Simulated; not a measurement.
# InSb: a listed cell, distorted in several ways

Aim: see how energy, forces, stress and gap of InSb answer to further strains and shifts, distortions that keep the symmetry. Nothing is relaxed unless a step says so.

Computed with an electronic-structure code (DFT PBE, scalar-relativistic, plane waves, PAW, unless a step's input says otherwise).

## Step 1: The starting structure

The structure is tetragonal, space group I-4m2 (No. 119). Conventional cell: a = 5.889 Å, b = 5.889 Å, c = 3.273 Å, α = 90.00°, β = 90.00°, γ = 90.00°. In (site symmetry -4m2) has 4 Sb at 3.06 Å and 2 In at 3.27 Å as nearest neighbours. Sb (site symmetry -4m2) is surrounded by 4 In at 3.06 Å and 2 Sb at 3.27 Å.

As a file:

```cif
data_structure
_symmetry_space_group_name_H-M 'P 1'
_symmetry_Int_Tables_number 1
_cell_length_a 4.4745
_cell_length_b 4.4745
_cell_length_c 4.4745
_cell_angle_alpha 97.686
_cell_angle_beta 97.686
_cell_angle_gamma 137.097
_cell_volume 56.76
loop_
_atom_site_label
_atom_site_type_symbol
_atom_site_fract_x
_atom_site_fract_y
_atom_site_fract_z
_atom_site_occupancy
In1 In 0.25000 0.75000 0.50000 1
Sb1 Sb 0.00000 0.00000 0.00000 1
```

The structure comes from the Materials Project (structure only).

## Step 2: A change within the space group

What differs from the listed cell: strain xx, yy, zz, yz, xz, xy = -3.9, -3.9, +5.1, +0.0, +0.0, +0.0 %.

input.yaml reads:

```yaml
crystal:
  lattice:
    - [-2.830631325, 2.830631325, 1.7202413212]
    - [2.830631325, -2.830631325, 1.7202413212]
    - [2.830631325, 2.830631325, -1.7202413212]
  atoms:
    - { symbol: In, position: [0.25, 0.75, 0.5] }
    - { symbol: Sb, position: [0.0, 0.0, 0.0] }
basis:
  ecutwfc: 420
kpoints:
  mp_grid: { grid: [14, 14, 14] }
hamiltonian:
  xc: pbe
scf:
  occupations: { method: gaussian, width: 0.1 }
output:
  forces: true
  stress: true
  eigenvalues: true
  populations: true
```

Started as:

```sh
$ dft run input.yaml --threads 1 --pin off --max-ram 1331MiB --backend cpu --events-out ev --progress --plain --runs-dir out
```

Log, shortened:

```text
Warning: RAYON_NUM_THREADS=1 ignored (pool sized by the plan → 1); use --threads N
[...]
Pseudopotentials: kind: paw
Pseudopotential: In, paw, valence charge 13, recommended cutoff 420 eV (normal), In.paw
Pseudopotential: Sb, paw, valence charge 15, recommended cutoff 420 eV (normal), Sb.paw
Functional definition: PBE
[...]
Crystal: 2 atoms, lattice volume = 55.134 Å³
Basis set: ecut = 420 eV, 1085 PW (Γ), exchange–correlation on 60×60×60 points (8 copies of the dense FFT grid, shifted against one another)
Bands: 18, of which v1, the nominal top of the filled ones, is band 14 counted from 1 (13 counted from 0)
Symmetry: 8 space group operations
Space group: I-4m2 (ITA 119), of the structure as read, at distance tolerance 3.8e-5 Å
k-points: 244 of 2744 (time reversal used)
[...]
SCF iter   1: F=—  HF=-12082.255278 eV  |F-HF|=—  |Δ(HF+E_count)|=         —  Δρ=1.36e-3  dr2=9.24e-4  ethr=1.77e-3  ⟨swp⟩=5.6  Hψ=21939  notcnv=0
[...]
SCF iter   6: F=-12082.253668 eV  HF=-12082.253668 eV  |F-HF|=7.38e-8  |Δ(HF+E_count)|=   2.62e-7  Δρ=1.13e-5  dr2=7.60e-8  ethr=3.57e-10  ⟨swp⟩=3.7  Hψ=20532  notcnv=0
[...]
SCF converged after 6 iterations
Free energy (F): -12082.253668 eV
[...]
E sigma→0 (E₀):  -12082.251222 eV
Entropy (-TS):   -0.004892 eV (-2.446 meV/atom)
Fermi energy:    10.259249 eV
[...]
--- Forces (eV/Å), atoms counted from 1 ---
  atom   1  In     0.00000000     0.00000000    -0.00000000
  atom   2  Sb    -0.00000000     0.00000000    -0.00000000
[...]
--- Stress (GPa, compression-positive) ---
        3.938367       0.000000       0.000000
        0.000000       3.938367       0.000000
        0.000000       0.000000      -0.809724
  P = ⅓ Tr σ = 2.3557 GPa (23.557 kbar)
--- Band table (eV; the first three rows and the last of 244) ---
  k-point 0: bands = ["-18.7060", "-18.6624", "-18.6624", "-18.6513", "-18.6420", "-4.5053", "-4.3625", "-4.3587", "-4.3152", "-4.3152", "-1.1626", "7.9360", "8.5354", "8.5354", "13.6728", "13.8870", "17.2739", "17.2739"]
[...]
--- Löwdin populations: 2 sites ---
  site symbol       q [e]
     0     In     13.1069
     1     Sb     14.8462
  spilling = 0.001676 (of n_electrons = 28.000000)
```

Wall time 12 s (1 thread of an x86-64 CPU, shared host); peak memory 0.58 GiB.

Per atom:

```tsv
atom	Löwdin electrons
In1	13.11
Sb2	14.85
```

## Step 3: A distortion that keeps the symmetry

Against the listed cell: strain xx, yy, zz, yz, xz, xy = -4.0, -4.0, +5.0, +0.0, +0.0, +0.0 %.

input.yaml reads:

```yaml
crystal:
  lattice:
    - [-2.82547803, 2.82547803, 1.7173776615]
    - [2.82547803, -2.82547803, 1.7173776615]
    - [2.82547803, 2.82547803, -1.7173776615]
  atoms:
    - { symbol: In, position: [0.25, 0.75, 0.5] }
    - { symbol: Sb, position: [0.0, 0.0, 0.0] }
basis:
  ecutwfc: 420
kpoints:
  mp_grid: { grid: [14, 14, 14] }
hamiltonian:
  xc: pbe
scf:
  occupations: { method: gaussian, width: 0.1 }
output:
  forces: true
  stress: true
  eigenvalues: true
```

Started as:

```sh
$ dft run input.yaml --threads 1 --pin off --max-ram 1331MiB --backend cpu --events-out ev --progress --plain --runs-dir out
```

Log, shortened:

```text
Warning: RAYON_NUM_THREADS=1 ignored (pool sized by the plan → 1); use --threads N
[...]
[... 4 set-up lines as earlier in the session ...]
[...]
Crystal: 2 atoms, lattice volume = 54.842 Å³
Basis set: ecut = 420 eV, 1053 PW (Γ), exchange–correlation on 60×60×60 points (8 copies of the dense FFT grid, shifted against one another)
Bands: 18, of which v1, the nominal top of the filled ones, is band 14 counted from 1 (13 counted from 0)
[... 2 set-up lines as earlier in the session ...]
k-points: 244 of 2744 (time reversal used)
[...]
SCF iter   1: F=—  HF=-12082.250512 eV  |F-HF|=—  |Δ(HF+E_count)|=         —  Δρ=1.37e-3  dr2=9.25e-4  ethr=1.77e-3  ⟨swp⟩=5.6  Hψ=21941  notcnv=0
[...]
SCF iter   6: F=-12082.248928 eV  HF=-12082.248928 eV  |F-HF|=7.42e-8  |Δ(HF+E_count)|=   2.92e-7  Δρ=1.17e-5  dr2=7.63e-8  ethr=3.57e-10  ⟨swp⟩=3.6  Hψ=20580  notcnv=0
[...]
SCF converged after 6 iterations
Free energy (F): -12082.248928 eV
[...]
E sigma→0 (E₀):  -12082.246469 eV
Entropy (-TS):   -0.004916 eV (-2.458 meV/atom)
Fermi energy:    10.338842 eV
[...]
--- Forces (eV/Å), atoms counted from 1 ---
  atom   1  In     0.00000000     0.00000000     0.00000000
  atom   2  Sb    -0.00000000     0.00000000    -0.00000000
[...]
--- Stress (GPa, compression-positive) ---
        4.294853       0.000000       0.000000
        0.000000       4.294853       0.000000
        0.000000       0.000000      -0.609136
  P = ⅓ Tr σ = 2.6602 GPa (26.602 kbar)
--- Band table (eV; the first three rows and the last of 244) ---
  k-point 0: bands = ["-18.6322", "-18.5879", "-18.5879", "-18.5773", "-18.5678", "-4.4344", "-4.2905", "-4.2870", "-4.2417", "-4.2417", "-1.1200", "8.0356", "8.6037", "8.6037", "13.7740", "13.9607", "17.3826", "17.3826"]
[...]
```

It took 8.3 s on 1 thread of an x86-64 CPU, shared host; peak memory 0.6 GiB.

## Step 4: A distortion that keeps the symmetry

The change: strain xx, yy, zz, yz, xz, xy = -2.9, -2.9, +6.1, +0.0, +0.0, +0.0 %.

Changes to input.yaml since step 3:

```diff
@@ -2,5 +2,5 @@
   lattice:
-    - [-2.82547803, 2.82547803, 1.7173776615]
-    - [2.82547803, -2.82547803, 1.7173776615]
-    - [2.82547803, 2.82547803, -1.7173776615]
+    - [-2.8607265678, 2.8607265678, 1.7369650942]
+    - [2.8607265678, -2.8607265678, 1.7369650942]
+    - [2.8607265678, 2.8607265678, -1.7369650942]
   atoms:
```

Started as:

```sh
$ dft run input.yaml --threads 1 --pin off --max-ram 1331MiB --backend cpu --events-out ev --progress --plain --runs-dir out
```

Log, shortened:

```text
Warning: RAYON_NUM_THREADS=1 ignored (pool sized by the plan → 1); use --threads N
[...]
[... 4 set-up lines as earlier in the session ...]
[...]
Crystal: 2 atoms, lattice volume = 56.860 Å³
Basis set: ecut = 420 eV, 1109 PW (Γ), exchange–correlation on 60×60×60 points (8 copies of the dense FFT grid, shifted against one another)
Bands: 18, of which v1, the nominal top of the filled ones, is band 14 counted from 1 (13 counted from 0)
[... 2 set-up lines as earlier in the session ...]
k-points: 244 of 2744 (time reversal used)
[...]
SCF iter   1: F=—  HF=-12082.272712 eV  |F-HF|=—  |Δ(HF+E_count)|=         —  Δρ=1.30e-3  dr2=8.71e-4  ethr=1.77e-3  ⟨swp⟩=5.6  Hψ=21932  notcnv=0
[...]
SCF iter   6: F=-12082.270943 eV  HF=-12082.270943 eV  |F-HF|=7.14e-9  |Δ(HF+E_count)|=   1.27e-7  Δρ=4.24e-6  dr2=1.21e-8  ethr=3.57e-10  ⟨swp⟩=4.2  Hψ=19608  notcnv=0
[...]
SCF converged after 6 iterations
Free energy (F): -12082.270943 eV
[...]
E sigma→0 (E₀):  -12082.268524 eV
Entropy (-TS):   -0.004837 eV (-2.419 meV/atom)
Fermi energy:    9.805106 eV
[...]
--- Forces (eV/Å), atoms counted from 1 ---
  atom   1  In     0.00000000     0.00000000     0.00000000
  atom   2  Sb    -0.00000000     0.00000000     0.00000000
[...]
--- Stress (GPa, compression-positive) ---
        2.030991       0.000000       0.000000
        0.000000       2.030991       0.000000
        0.000000       0.000000      -1.870404
  P = ⅓ Tr σ = 0.7305 GPa (7.305 kbar)
--- Band table (eV; the first three rows and the last of 244) ---
  k-point 0: bands = ["-19.1278", "-19.0879", "-19.0879", "-19.0737", "-19.0658", "-4.9118", "-4.7744", "-4.7698", "-4.7357", "-4.7357", "-1.4065", "7.3687", "8.1464", "8.1464", "13.0953", "13.4672", "16.6534", "16.6534"]
[...]
```

It took 8.6 s on 1 thread of an x86-64 CPU, shared host; peak memory 0.61 GiB.

## Step 5: Results

```
step                                  case  energy (meV/atom)  pressure (GPa)  largest force (eV/Å)  gap on the mesh (eV)
   2       a change within the space group               +0.0             2.4                  0.00                  0.00
   3  a distortion that keeps the symmetry               +2.4             2.7                  0.00                  0.00
   4  a distortion that keeps the symmetry               -8.7             0.7                  0.00                  0.00
```

Energies are counted from step 2, with the smearing taken to zero. A gap of 0.00 means none on the mesh at this level.

**Reading.** The distorted cells of the listed formula and level show no gap on the mesh. The runs treat Sb without spin-orbit coupling.
